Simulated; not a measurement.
# HC6N: the cost of one run

Program: an electronic-structure code. Level of theory: DFT PBEsol, scalar-relativistic, plane waves, PAW. These are calculated values, not measurements.

A COD entry behind a cell of this session may itself be a prediction, so a difference from it is no test against experiment.

5 further runs of the same task are left out: 1 that didn't finish, 4 set aside as unsound or not needed. Runs told in other sessions of the task aren't counted.

## 1. The system as given

Symmetry: P3m1, No. 156, trigonal system. The conventional cell has a = 2.499 Å, b = 2.499 Å, c = 21.683 Å, α = 90.00°, β = 90.00°, γ = 120.00°. C (site symmetry 3m) has 3 C at 1.53 Å in its first shell of neighbours. Around C (site symmetry 3m) lie 4 C at 1.53 to 1.56 Å. C (site symmetry 3m) has 4 C at 1.48 to 1.56 Å in its first shell of neighbours. C (site symmetry 3m) is surrounded by 3 C at 1.48 Å. Around C (site symmetry 3m) lie 3 C at 1.44 Å.

Coordinates:

```cif
data_structure
_symmetry_space_group_name_H-M 'P 1'
_symmetry_Int_Tables_number 1
_cell_length_a 2.4988
_cell_length_b 2.4988
_cell_length_c 21.6835
_cell_angle_alpha 90.000
_cell_angle_beta 90.000
_cell_angle_gamma 120.000
_cell_volume 117.25
loop_
_atom_site_label
_atom_site_type_symbol
_atom_site_fract_x
_atom_site_fract_y
_atom_site_fract_z
_atom_site_occupancy
C1 C 0.66667 0.33333 0.39200 1
C2 C 0.33333 0.66667 0.41611 1
C3 C 0.33333 0.66667 0.48795 1
C4 C 0.66667 0.33333 0.50321 1
C5 C 0.66667 0.33333 0.64725 1
C6 C 0.33333 0.66667 0.64745 1
```

Planes are indexed in the bulk's conventional cell (P6_3/mmc (No. 194)), a = 2.499 Å, b = 2.499 Å, c = 4.161 Å, α = 90.00°, β = 90.00°, γ = 120.00°.

This (001) slab, 4.7 Å thick as cut, with 17 Å of vacuum; its outer planes are C (top) and C (bottom), was relaxed beforehand with its lower half held: -1476.1459 eV, work function 4.45 eV (top face), 6.00 eV (bottom face), gap on the mesh 0.02 eV, too small against the smearing to count, dipole along +c 0.046 e·Å per cell.

## 2. NH put at a top (C) site

With the adsorbate the run is spin-polarised.

Input file input.yaml:

```yaml
crystal:
  lattice:
    - [2.4988149563, 0.0, 0.0]
    - [-1.2494074781, 2.1640372315, 0.0]
    - [0.0, 0.0, 24.6834504373]
  atoms:
    - { symbol: C, position: [0.6666666667, 0.3333333333, 0.3443602839] }
    - { symbol: C, position: [0.3333333333, 0.6666666667, 0.3655329626] }
    - { symbol: C, position: [0.3333333333, 0.6666666667, 0.4286441988] }
    - { symbol: C, position: [0.6666666667, 0.3333333333, 0.4420523371] }
    - { symbol: C, position: [0.6666666667, 0.3333333333, 0.5685844585] }
    - { symbol: C, position: [0.3333333333, 0.6666666667, 0.5687631225] }
    - { symbol: "N", position: [0.3333333333, 0.6666666667, 0.6287223248], spin: 2.0 }
    - { symbol: H, position: [0.3726350613, 0.7587578673, 0.6692352994] }
basis:
  ecutwfc: 420
kpoints:
  mp_grid: { grid: [12, 12, 1] }
hamiltonian:
  xc: pbesol
scf:
  occupations: { method: gaussian, width: 0.05 }
output:
  forces: true
  eigenvalues: true
  populations: true
  write_density: true
  write_potential: true
  elf: true
  volumetric_format: npy
magnetization:
  spin_polarized: true
relax:
  adjacent_minimum: "off"
  f_tol: 0.03
  max_steps: 70
  constraints: [{ sites: [0, 1, 2] }]
efield:
  axis: 3
  dipole_correction: true
  ramp_width: 0.04
```

Launch:

```
> dft run input.yaml --threads 2 --pin off --max-ram 5120MiB --backend cpu --events-out ev --progress --plain --runs-dir out
```

Q: Estimate wall time and peak memory on 2 threads of Intel Xeon 6975P-C (Granite Rapids), shared host.

About 8.6 min, with a peak of 0.78 GiB.
